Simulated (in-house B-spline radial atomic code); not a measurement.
**Mt⁷⁺: highest level by several methods**

In exact Kohn-Sham theory the highest occupied level equals minus the energy to remove an electron. How near do common methods come for Mt⁷⁺?

Method: scalar-relativistic (X2C), several functionals, spin-polarised; spherical all-electron atom at the radial basis limit. Code: in-house B-spline radial atomic code version 1.

## Step 1: The system

- element: meitnerium (Z = 109)
- charge: +7
- electrons: 102
- configuration: [Rn] 5f14 6d2
- nucleus: Fermi, rms radius 6.020 fm

Outer shells as boxes (Hund's rule):

[Rn] 5f14 6d2
```
[Rn] core
5f [↑↓][↑↓][↑↓][↑↓][↑↓][↑↓][↑↓]
6d [↑ ][↑ ][  ][  ][  ]
```

Where spins are not typed, each open shell is filled with up spins first.

## Step 2: exchange-only LDA

Settings, as recorded:

```ini
Z = 109
electrons = 102.0
configuration = [Rn] 5f14 6d2
hamiltonian = x2c
method = lda,
spin_polarised = True
nucleus = fermi
rms_radius = 6.019619753085271
mass_number = 277
atomic_mass = 277.153525
speed_of_light = 137.035999084
```

The program writes no log. Results of the run, from its result record (rounded, main fields):

```text
{
  "status": "converged",
  "scf [iteration, energy, orbital gradient]": [
    [1, -43611.4054501, 2.87],
    [2, -43626.6479812, 0.818],
    [3, -43637.8098596, 0.167],
    [4, -43638.1564637, 0.0621],
    [5, -43638.1929897, 0.025],
    [6, -43638.1979134, 0.00165],
    [7, -43638.1979244, 0.000185],
    [8, -43638.1979247, 6.53e-05],
    [9, -43638.1979248, 3.97e-06],
    [10, -43638.1979248, 8.12e-08]
  ],
  "energy [hartree]": {"total": -43638.1979248, "kinetic": 60487.1572567, "nuclear": -118959.11334, "coulomb": 15473.1246711, "xc": -639.366512302},
  "orbitals [hartree, bohr; first row names the columns]": [
    ["name", "occ", "eps", "<r>", "<r^2>", "<1/r>", "r_max"],
    ["1s up", 1.0, -6516.0874, 0.0092985, 0.00013067, 215.01, 0.0045261],
    ["1s down", 1.0, -6516.0876, 0.0092985, 0.00013067, 215.01, 0.0045261],
    ["2s up", 1.0, -1310.0596, 0.042147, 0.002186, 53.408, 0.035944],
    ["2s down", 1.0, -1310.0563, 0.042147, 0.002186, 53.409, 0.035944],
    ["2p up", 3.0, -1020.8537, 0.04189, 0.0021797, 31.554, 0.031849],
    ["2p down", 3.0, -1020.8506, 0.04189, 0.0021797, 31.555, 0.031849],
    ["3s up", 1.0, -350.66728, 0.11206, 0.014563, 18.013, 0.10454],
    ["3s down", 1.0, -350.66579, 0.11206, 0.014563, 18.013, 0.10454],
    ["3p up", 3.0, -272.93425, 0.11986, 0.016818, 12.358, 0.11094],
    ["3p down", 3.0, -272.93273, 0.11986, 0.016818, 12.358, 0.11094],
    ["3d up", 5.0, -216.48773, 0.11185, 0.014621, 10.71, 0.092325],
    ["3d down", 5.0, -216.48534, 0.11185, 0.014621, 10.71, 0.092326],
    ["4s up", 1.0, -100.71275, 0.24088, 0.065757, 7.4415, 0.23192],
    ["4s down", 1.0, -100.70995, 0.24088, 0.065757, 7.4415, 0.23192],
    ["4p up", 3.0, -75.367422, 0.26612, 0.080632, 5.5377, 0.25506],
    ["4p down", 3.0, -75.364693, 0.26611, 0.08063, 5.5377, 0.25506],
    ["4d up", 5.0, -54.221737, 0.27718, 0.088371, 4.8167, 0.25969],
    ["4d down", 5.0, -54.218601, 0.27717, 0.088368, 4.8167, 0.2597],
    ["5s up", 1.0, -27.66971, 0.47906, 0.25701, 3.3487, 0.46379],
    ["5s down", 1.0, -27.663633, 0.47906, 0.25702, 3.3487, 0.46378],
    ["5p up", 3.0, -19.217739, 0.54698, 0.33616, 2.5918, 0.52368],
    ["5p down", 3.0, -19.211888, 0.54696, 0.33612, 2.5918, 0.5237],
    ["4f up", 7.0, -35.102187, 0.26436, 0.080674, 4.4347, 0.21904],
    ["4f down", 7.0, -35.099257, 0.26435, 0.080669, 4.4347, 0.21904],
    ["5d up", 5.0, -11.701828, 0.62576, 0.44399, 2.1549, 0.58202],
    ["5d down", 5.0, -11.694943, 0.62547, 0.4435, 2.1556, 0.58204],
    ["6s up", 1.0, -7.3227679, 0.99408, 1.0995, 1.4343, 0.93297],
    ["6s down", 1.0, -7.2898776, 0.99048, 1.0913, 1.441, 0.93129],
    ["6p up", 3.0, -5.0804692, 1.2076, 1.624, 1.0941, 1.1152],
    ["6p down", 3.0, -5.0235117, 1.2006, 1.6056, 1.1022, 1.1108],
    ["5f up", 7.0, -5.0739262, 0.77052, 0.69244, 1.688, 0.65535],
    ["5f down", 7.0, -5.0585269, 0.76743, 0.68601, 1.6933, 0.65495],
    ["6d up", 2.0, -3.1518012, 1.5659, 2.7381, 0.81488, 1.4156]
  ],
  "sum_r [bohr^k]": {"-1": 1180.361, "1": 44.56989, "2": 36.89552},
  "radius_at_0.001 [bohr]": 2.9,
  "radius_enclosing [bohr]": {"0.5": 0.2892, "0.9": 0.9977, "0.99": 1.805},
  "slater [hartree]": {
    "F0(6p up,6p up)": 0.74393,
    "F2(6p up,6p up)": 0.41044,
    "F0(6p up,6p down)": 0.74604,
    "F2(6p up,6p down)": 0.4115,
    "F0(6p up,6d up)": 0.63786,
    "F2(6p up,6d up)": 0.32718,
    "G1(6p up,6d up)": 0.37057,
    "G3(6p up,6d up)": 0.23701,
    "F0(6p down,6p down)": 0.74817,
    "F2(6p down,6p down)": 0.41259,
    "F0(6p down,6d up)": 0.63901,
    "F2(6p down,6d up)": 0.32674,
    "F0(6d up,6d up)": 0.57426,
    "F2(6d up,6d up)": 0.31616,
    "F4(6d up,6d up)": 0.21666
  }
}
```

It took 0.23 s on 1 thread, shared host.

radius_at_0.001 is where the density falls to 0.001 electrons per bohr³.

Radial density 4πr²n(r) and radial functions P(r) = rR(r):

| r (bohr) | 4πr²n | 6p down | 6d up |
| --- | --- | --- | --- |
| 0.00132 | 120.8 | 0.0131 | 0.0001 |
| 0.00205 | 156.6 | 0.0231 | 0.0002 |
| 0.00317 | 185.1 | 0.0405 | 0.0006 |
| 0.00492 | 192.2 | 0.0703 | 0.0019 |
| 0.00763 | 170.0 | 0.1173 | 0.0055 |
| 0.0118 | 143.8 | 0.1802 | 0.0155 |
| 0.0183 | 167.7 | 0.2369 | 0.0410 |
| 0.0284 | 224.0 | 0.2194 | 0.0965 |
| 0.0441 | 198.0 | 0.0359 | 0.1856 |
| 0.0683 | 188.7 | -0.2531 | 0.2445 |
| 0.106 | 215.8 | -0.2375 | 0.1090 |
| 0.164 | 149.9 | 0.2793 | -0.2319 |
| 0.255 | 160.4 | 0.2799 | -0.2471 |
| 0.395 | 69.86 | -0.5355 | 0.3199 |
| 0.612 | 63.27 | -0.1389 | 0.3529 |
| 0.949 | 28.63 | 1.0038 | -0.5102 |
| 1.47 | 8.621 | 0.8507 | -0.9419 |
| 2.28 | 0.7881 | 0.2005 | -0.4963 |
| 3.53 | 0.01211 | 0.0105 | -0.0754 |
| 5.48 | 7.265e-06 | 0.0001 | -0.0019 |

Clear maxima of the radial density (full grid of the record): 0.0040, 0.028, 0.085, 0.20 bohr.

## Step 3: PBEsol

Changes to the settings of step 2:

```diff
@@ -4,3 +4,3 @@
 hamiltonian = x2c
-method = lda,
+method = pbesol
 spin_polarised = True
```

Results of the run:

```text
{
  "status": "converged",
  "scf [iteration, energy, orbital gradient]": [
    [1, -43636.9797974, 2.83],
    [2, -43652.4379808, 0.82],
    [3, -43663.5610821, 0.164],
    [4, -43663.9050191, 0.0608],
    [5, -43663.941334, 0.0247],
    [6, -43663.9460809, 0.00151],
    [7, -43663.9460908, 0.00022],
    [8, -43663.9460913, 7.22e-05],
    [9, -43663.9460914, 4.47e-06],
    [10, -43663.9460914, 6.15e-08]
  ],
  "energy [hartree]": {"total": -43663.9460914, "kinetic": 60543.1823788, "nuclear": -119019.540264, "coulomb": 15477.7659636, "xc": -665.354169675},
  "orbitals [hartree, bohr; first row names the columns]": [
    ["name", "occ", "eps", "<r>"],
    ["1s up", 1.0, -6519.7904, 0.0092921],
    ["1s down", 1.0, -6519.7906, 0.0092921],
    ["2s up", 1.0, -1310.8839, 0.042125],
    ["2s down", 1.0, -1310.8805, 0.042125],
    ["2p up", 3.0, -1021.0215, 0.041886],
    ["2p down", 3.0, -1021.0184, 0.041886],
    ["3s up", 1.0, -350.9557, 0.11201],
    ["3s down", 1.0, -350.95437, 0.11201],
    ["3p up", 3.0, -273.04472, 0.11984],
    ["3p down", 3.0, -273.04336, 0.11984],
    ["3d up", 5.0, -216.56442, 0.11185],
    ["3d down", 5.0, -216.56201, 0.11185],
    ["4s up", 1.0, -100.8705, 0.24077],
    ["4s down", 1.0, -100.86775, 0.24077],
    ["4p up", 3.0, -75.470284, 0.266],
    ["4p down", 3.0, -75.467754, 0.266],
    ["4d up", 5.0, -54.301522, 0.27708],
    ["4d down", 5.0, -54.298537, 0.27707],
    ["5s up", 1.0, -27.74524, 0.47919],
    ["5s down", 1.0, -27.738901, 0.47921],
    ["5p up", 3.0, -19.29592, 0.54705],
    ["5p down", 3.0, -19.290255, 0.54706],
    ["4f up", 7.0, -35.172058, 0.2643],
    ["4f down", 7.0, -35.169234, 0.26429],
    ["5d up", 5.0, -11.777582, 0.62562],
    ["5d down", 5.0, -11.771714, 0.62541],
    ["6s up", 1.0, -7.3830443, 0.9935],
    ["6s down", 1.0, -7.3534554, 0.98992],
    ["6p up", 3.0, -5.1364276, 1.205],
    ["6p down", 3.0, -5.0830239, 1.199],
    ["5f up", 7.0, -5.1421731, 0.76965],
    ["5f down", 7.0, -5.1288472, 0.76678],
    ["6d up", 2.0, -3.1952561, 1.5559]
  ],
  "sum_r [bohr^k]": {"-1": 1181.089, "1": 44.52228, "2": 36.75859}
}
```

Wall time 0.26 s (1 thread, shared host).

## Step 4: r2SCAN

Changes to the settings of step 3:

```diff
@@ -4,3 +4,3 @@
 hamiltonian = x2c
-method = pbesol
+method = r2scan
 spin_polarised = True
```

Results of the run:

```text
{
  "status": "converged",
  "scf [iteration, energy, orbital gradient]": [
    [1, -43672.7712197, 0.284],
    [2, -43672.7962334, 0.00253],
    [3, -43672.796255, 0.00106],
    [4, -43672.7962571, 0.000521],
    [5, -43672.7962577, 3.64e-05],
    [6, -43672.7962577, 9.79e-06],
    [7, -43672.7962577, 1.31e-06],
    [8, -43672.7962577, 7.69e-07]
  ],
  "energy [hartree]": {"total": -43672.7962577, "kinetic": 60555.5554482, "nuclear": -119032.721541, "coulomb": 15478.7198266, "xc": -674.349991302},
  "orbitals [hartree, bohr; first row names the columns]": [
    ["name", "occ", "eps", "<r>"],
    ["1s up", 1.0, -6527.824, 0.0092897],
    ["1s down", 1.0, -6527.8245, 0.0092897],
    ["2s up", 1.0, -1313.9998, 0.042107],
    ["2s down", 1.0, -1313.9944, 0.042107],
    ["2p up", 3.0, -1023.0802, 0.041885],
    ["2p down", 3.0, -1023.0756, 0.041885],
    ["3s up", 1.0, -352.52042, 0.11193],
    ["3s down", 1.0, -352.51988, 0.11193],
    ["3p up", 3.0, -274.13593, 0.11979],
    ["3p down", 3.0, -274.13523, 0.11979],
    ["3d up", 5.0, -217.26515, 0.11188],
    ["3d down", 5.0, -217.26222, 0.11188],
    ["4s up", 1.0, -101.69632, 0.24063],
    ["4s down", 1.0, -101.69324, 0.24064],
    ["4p up", 3.0, -76.09251, 0.26562],
    ["4p down", 3.0, -76.09046, 0.26562],
    ["4d up", 5.0, -54.673635, 0.27684],
    ["4d down", 5.0, -54.670672, 0.27684],
    ["5s up", 1.0, -27.997203, 0.48096],
    ["5s down", 1.0, -27.987019, 0.48101],
    ["5p up", 3.0, -19.554027, 0.54794],
    ["5p down", 3.0, -19.545895, 0.54807],
    ["4f up", 7.0, -35.346608, 0.26433],
    ["4f down", 7.0, -35.343408, 0.26432],
    ["5d up", 5.0, -11.937239, 0.6258],
    ["5d down", 5.0, -11.930838, 0.62574],
    ["6s up", 1.0, -7.4475451, 0.99746],
    ["6s down", 1.0, -7.4170088, 0.99226],
    ["6p up", 3.0, -5.1834589, 1.2067],
    ["6p down", 3.0, -5.1163126, 1.1968],
    ["5f up", 7.0, -5.177231, 0.76916],
    ["5f down", 7.0, -5.1623613, 0.76567],
    ["6d up", 2.0, -3.1928464, 1.5502]
  ],
  "sum_r [bohr^k]": {"-1": 1181.211, "1": 44.51169, "2": 36.72028}
}
```

Run time: 0.36 s. Hardware: 1 thread, shared host.

Meta-GGA runs start from a PBE run whose iterations are not counted.

## Step 5: Hartree-Fock

Changes to the settings of step 4:

```diff
@@ -4,3 +4,3 @@
 hamiltonian = x2c
-method = r2scan
+method = hf
 spin_polarised = True
```

Results of the run:

```text
{
  "status": "converged",
  "scf [iteration, energy, orbital gradient]": [
    [1, -43633.0554411, 2.86],
    [2, -43653.6208162, 0.649],
    [3, -43660.132777, 0.175],
    [4, -43660.474561, 0.0544],
    [5, -43660.5105838, 0.0139],
    [6, -43660.5136916, 0.00492],
    [7, -43660.514073, 0.000451],
    [8, -43660.5140774, 0.000138],
    [9, -43660.5140776, 8.16e-06],
    [10, -43660.5140776, 8.98e-07]
  ],
  "energy [hartree]": {"total": -43660.5140776, "kinetic": 60512.7592283, "nuclear": -118991.756879, "coulomb": 15480.1477651, "exact_exchange": -661.66419193},
  "orbitals [hartree, bohr; first row names the columns]": [
    ["name", "occ", "eps", "<r>"],
    ["1s up", 1.0, -6566.8173, 0.0092826],
    ["1s down", 1.0, -6566.8182, 0.0092826],
    ["2s up", 1.0, -1328.1976, 0.042087],
    ["2s down", 1.0, -1328.1911, 0.042087],
    ["2p up", 3.0, -1034.5373, 0.041882],
    ["2p down", 3.0, -1034.5296, 0.041882],
    ["3s up", 1.0, -359.47827, 0.11188],
    ["3s down", 1.0, -359.47695, 0.11188],
    ["3p up", 3.0, -279.94686, 0.11975],
    ["3p down", 3.0, -279.94509, 0.11975],
    ["3d up", 5.0, -222.0645, 0.11192],
    ["3d down", 5.0, -222.05896, 0.11192],
    ["4s up", 1.0, -105.33702, 0.24064],
    ["4s down", 1.0, -105.33067, 0.24064],
    ["4p up", 3.0, -79.180639, 0.26521],
    ["4p down", 3.0, -79.174804, 0.26521],
    ["4d up", 5.0, -57.110911, 0.27623],
    ["4d down", 5.0, -57.101149, 0.27625],
    ["5s up", 1.0, -29.669439, 0.48254],
    ["5s down", 1.0, -29.652235, 0.4826],
    ["5p up", 3.0, -20.962004, 0.54869],
    ["5p down", 3.0, -20.945295, 0.5489],
    ["4f up", 7.0, -37.101498, 0.26358],
    ["4f down", 7.0, -37.097495, 0.26357],
    ["5d up", 5.0, -12.950321, 0.62737],
    ["5d down", 5.0, -12.931997, 0.62735],
    ["6s up", 1.0, -8.0390523, 1.0056],
    ["6s down", 1.0, -7.9686481, 0.99834],
    ["6p up", 3.0, -5.5572973, 1.2065],
    ["6p down", 3.0, -5.4174566, 1.1973],
    ["5f up", 7.0, -5.6622913, 0.7668],
    ["5f down", 7.0, -5.6431852, 0.76232],
    ["6d up", 2.0, -3.4221999, 1.557]
  ],
  "sum_r [bohr^k]": {"-1": 1180.691, "1": 44.50519, "2": 36.72981}
}
```

It took 0.37 s on 1 thread, shared host.

## Step 6: SCAN

Changes to the settings of step 5:

```diff
@@ -4,3 +4,3 @@
 hamiltonian = x2c
-method = hf
+method = scan,scan
 spin_polarised = True
```

Results of the run:

```text
{
  "status": "converged",
  "scf [iteration, energy, orbital gradient]": [
    [1, -43674.1879452, 0.458],
    [2, -43674.2285493, 0.00343],
    [3, -43674.2285965, 0.00181],
    [4, -43674.2286033, 0.000938],
    [5, -43674.228605, 7.4e-05],
    [6, -43674.228605, 1.53e-05],
    [7, -43674.228605, 2.56e-06],
    [8, -43674.228605, 1.11e-06],
    [9, -43674.228605, 2.65e-07]
  ],
  "energy [hartree]": {"total": -43674.228605, "kinetic": 60556.9621347, "nuclear": -119033.872704, "coulomb": 15478.4633866, "xc": -675.781422006},
  "orbitals [hartree, bohr; first row names the columns]": [
    ["name", "occ", "eps", "<r>"],
    ["1s up", 1.0, -6527.8557, 0.0092896],
    ["1s down", 1.0, -6527.8558, 0.0092896],
    ["2s up", 1.0, -1314.0205, 0.042099],
    ["2s down", 1.0, -1314.0176, 0.042099],
    ["2p up", 3.0, -1023.0664, 0.041879],
    ["2p down", 3.0, -1023.0634, 0.041879],
    ["3s up", 1.0, -352.49477, 0.11192],
    ["3s down", 1.0, -352.49379, 0.11192],
    ["3p up", 3.0, -274.09772, 0.11979],
    ["3p down", 3.0, -274.09644, 0.11979],
    ["3d up", 5.0, -217.20953, 0.11188],
    ["3d down", 5.0, -217.207, 0.11188],
    ["4s up", 1.0, -101.69272, 0.24066],
    ["4s down", 1.0, -101.68883, 0.24066],
    ["4p up", 3.0, -76.090892, 0.26566],
    ["4p down", 3.0, -76.08802, 0.26566],
    ["4d up", 5.0, -54.667155, 0.27692],
    ["4d down", 5.0, -54.66365, 0.27692],
    ["5s up", 1.0, -27.981281, 0.48017],
    ["5s down", 1.0, -27.969951, 0.48026],
    ["5p up", 3.0, -19.514496, 0.54661],
    ["5p down", 3.0, -19.506959, 0.54677],
    ["4f up", 7.0, -35.349294, 0.26439],
    ["4f down", 7.0, -35.345672, 0.26438],
    ["5d up", 5.0, -11.888168, 0.62407],
    ["5d down", 5.0, -11.882962, 0.62396],
    ["6s up", 1.0, -7.3493496, 0.99899],
    ["6s down", 1.0, -7.3175039, 0.99556],
    ["6p up", 3.0, -5.1374689, 1.212],
    ["6p down", 3.0, -5.0820872, 1.2056],
    ["5f up", 7.0, -5.1559662, 0.76869],
    ["5f down", 7.0, -5.1425982, 0.76591],
    ["6d up", 2.0, -3.2071277, 1.5537]
  ],
  "sum_r [bohr^k]": {"-1": 1181.221, "1": 44.5389, "2": 36.80842}
}
```

Run time: 0.39 s. Hardware: 1 thread, shared host.

## Step 7: BP86

Changes to the settings of step 6:

```diff
@@ -4,3 +4,3 @@
 hamiltonian = x2c
-method = scan,scan
+method = b88,p86
 spin_polarised = True
```

Results of the run:

```text
{
  "status": "converged",
  "scf [iteration, energy, orbital gradient]": [
    [1, -43652.4148002, 2.8],
    [2, -43667.7834762, 0.82],
    [3, -43678.9227887, 0.162],
    [4, -43679.2680692, 0.0598],
    [5, -43679.3048855, 0.0245],
    [6, -43679.3095937, 0.00143],
    [7, -43679.309603, 0.000247],
    [8, -43679.3096037, 7.75e-05],
    [9, -43679.3096039, 4.28e-06],
    [10, -43679.3096039, 6.09e-08]
  ],
  "energy [hartree]": {"total": -43679.3096039, "kinetic": 60583.3621058, "nuclear": -119061.499804, "coulomb": 15479.7101197, "xc": -680.882024954},
  "orbitals [hartree, bohr; first row names the columns]": [
    ["name", "occ", "eps", "<r>"],
    ["1s up", 1.0, -6523.0585, 0.0092876],
    ["1s down", 1.0, -6523.0587, 0.0092876],
    ["2s up", 1.0, -1311.512, 0.042108],
    ["2s down", 1.0, -1311.5086, 0.042108],
    ["2p up", 3.0, -1021.252, 0.041877],
    ["2p down", 3.0, -1021.2489, 0.041877],
    ["3s up", 1.0, -351.13234, 0.11197],
    ["3s down", 1.0, -351.13116, 0.11197],
    ["3p up", 3.0, -273.11372, 0.11981],
    ["3p down", 3.0, -273.1125, 0.11981],
    ["3d up", 5.0, -216.58873, 0.11183],
    ["3d down", 5.0, -216.58638, 0.11183],
    ["4s up", 1.0, -100.93745, 0.24069],
    ["4s down", 1.0, -100.93472, 0.24069],
    ["4p up", 3.0, -75.504953, 0.26591],
    ["4p down", 3.0, -75.502532, 0.26591],
    ["4d up", 5.0, -54.314464, 0.27701],
    ["4d down", 5.0, -54.311576, 0.27701],
    ["5s up", 1.0, -27.755634, 0.47923],
    ["5s down", 1.0, -27.749114, 0.47924],
    ["5p up", 3.0, -19.307139, 0.54702],
    ["5p down", 3.0, -19.301364, 0.54704],
    ["4f up", 7.0, -35.17491, 0.26427],
    ["4f down", 7.0, -35.172166, 0.26426],
    ["5d up", 5.0, -11.784689, 0.62553],
    ["5d down", 5.0, -11.778897, 0.62532],
    ["6s up", 1.0, -7.3827908, 0.99346],
    ["6s down", 1.0, -7.354005, 0.99002],
    ["6p up", 3.0, -5.1364512, 1.2052],
    ["6p down", 3.0, -5.0847218, 1.1995],
    ["5f up", 7.0, -5.1445612, 0.76945],
    ["5f down", 7.0, -5.1316326, 0.76669],
    ["6d up", 2.0, -3.1956498, 1.5545]
  ],
  "sum_r [bohr^k]": {"-1": 1181.58, "1": 44.51632, "2": 36.74346}
}
```

Run time: 0.24 s. Hardware: 1 thread, shared host.

## Step 8: Results

| method | rung | total energy (hartree) | −ε highest (eV) | −ε less tabulated (eV) |
| --- | --- | --- | --- | --- |
| exchange-only LDA | LDA | -43638.1979 | 85.765 (6d up) | -8.235 |
| PBEsol | GGA | -43663.9461 | 86.947 (6d up) | -7.053 |
| BP86 | GGA | -43679.3096 | 86.958 (6d up) | -7.042 |
| r2SCAN | meta-GGA | -43672.7963 | 86.882 (6d up) | -7.118 |
| SCAN | meta-GGA | -43674.2286 | 87.270 (6d up) | -6.730 |
| Hartree-Fock | Hartree-Fock | -43660.5141 | 93.123 (6d up) | -0.877 |

What this shows: Tables give 94 ± 2.1 eV (tabulated theoretical; NIST Atomic Spectra Database) for the ionisation energy. Hartree-Fock misses by -0.877 eV, the least, and exchange-only LDA by -8.235 eV (8.8 %), the most. Mean absolute error by rung: LDA 8.24 eV, GGA 7.05 eV, meta-GGA 6.92 eV, Hartree-Fock 0.88 eV. Relativistic terms that these runs lack can be as large as the gaps between close methods, so the nearest may be so by luck. Spin-orbit coupling is left out. Open shells are averaged (over orientations, and over spins where the run is restricted), while tables refer to the lowest levels. The semilocal levels all lie too high, since self-interaction spoils the long-range potential; for them −ε is no ionisation energy.

Members of this set that are not shown: 4 used exact exchange with fractional occupations of an open shell, which is unsound here.

Cost against accuracy (CPU time on one thread of a shared host; * marks runs that also wrote radial tables):

| method | CPU time | miss (eV) |
| --- | --- | --- |
| exchange-only LDA* | 0.23 s | -8.235 |
| BP86 | 0.24 s | -7.042 |
| PBEsol* | 0.26 s | -7.053 |
| r2SCAN | 0.36 s | -7.118 |
| Hartree-Fock | 0.37 s | -0.877 |
| SCAN | 0.39 s | -6.730 |
